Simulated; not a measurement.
# Ta2H3: from a guess to a relaxed structure, part 3 of 3

Where does this trial cell of Ta2H3 go when cell and atoms are let free?

DFT PBE, scalar-relativistic, plane waves, PAW. Earlier steps stand in the parts before.

## (6) Results

What follows sums up all 3 parts. Changes of volume or cell count from the first structure of part 1.

```
                                                              quantity                                                                      value
                                symmetry at the end (tolerance 0.05 Å)                                                space group P-4m2 (No. 115)
                                                     conventional cell  a = 3.021 Å, b = 3.021 Å, c = 4.730 Å, α = 90.00°, β = 90.00°, γ = 90.00°
                                                                volume                                                               8.63 Å³/atom
energy over the elements (uncorrected; H, N, O, F and Cl as molecules)                                                              -0.03 eV/atom
                                                       gap on the mesh                                                               none (metal)
```

In words: The space group P-4m2 (No. 115) is kept, and the volume per atom shrinks by 11.7 % from the first guess. The formation energy of this structure is too near zero to say whether it is bound against the elements. No finished test with a distortion of lower symmetry is shown, so the end may be a saddle point. Spin-orbit coupling is left out for Ta.

Cost: 4 of the runs behind this (inputs of 5 atoms) took 2.2 to 75 s of wall time each, on one thread of Arm Neoverse V1. Of these: PBE single point, 2.2 s; PBE cell relaxation (2 runs), 19 to 75 s each. Launch command: `dft run input.yaml --threads 1 --pin off --max-ram 2560MiB --backend cpu --events-out ev --progress --plain --runs-dir out`. The times give a sense of scale, and aren't a controlled comparison. The hosts were shared with other jobs. The program was a development build.
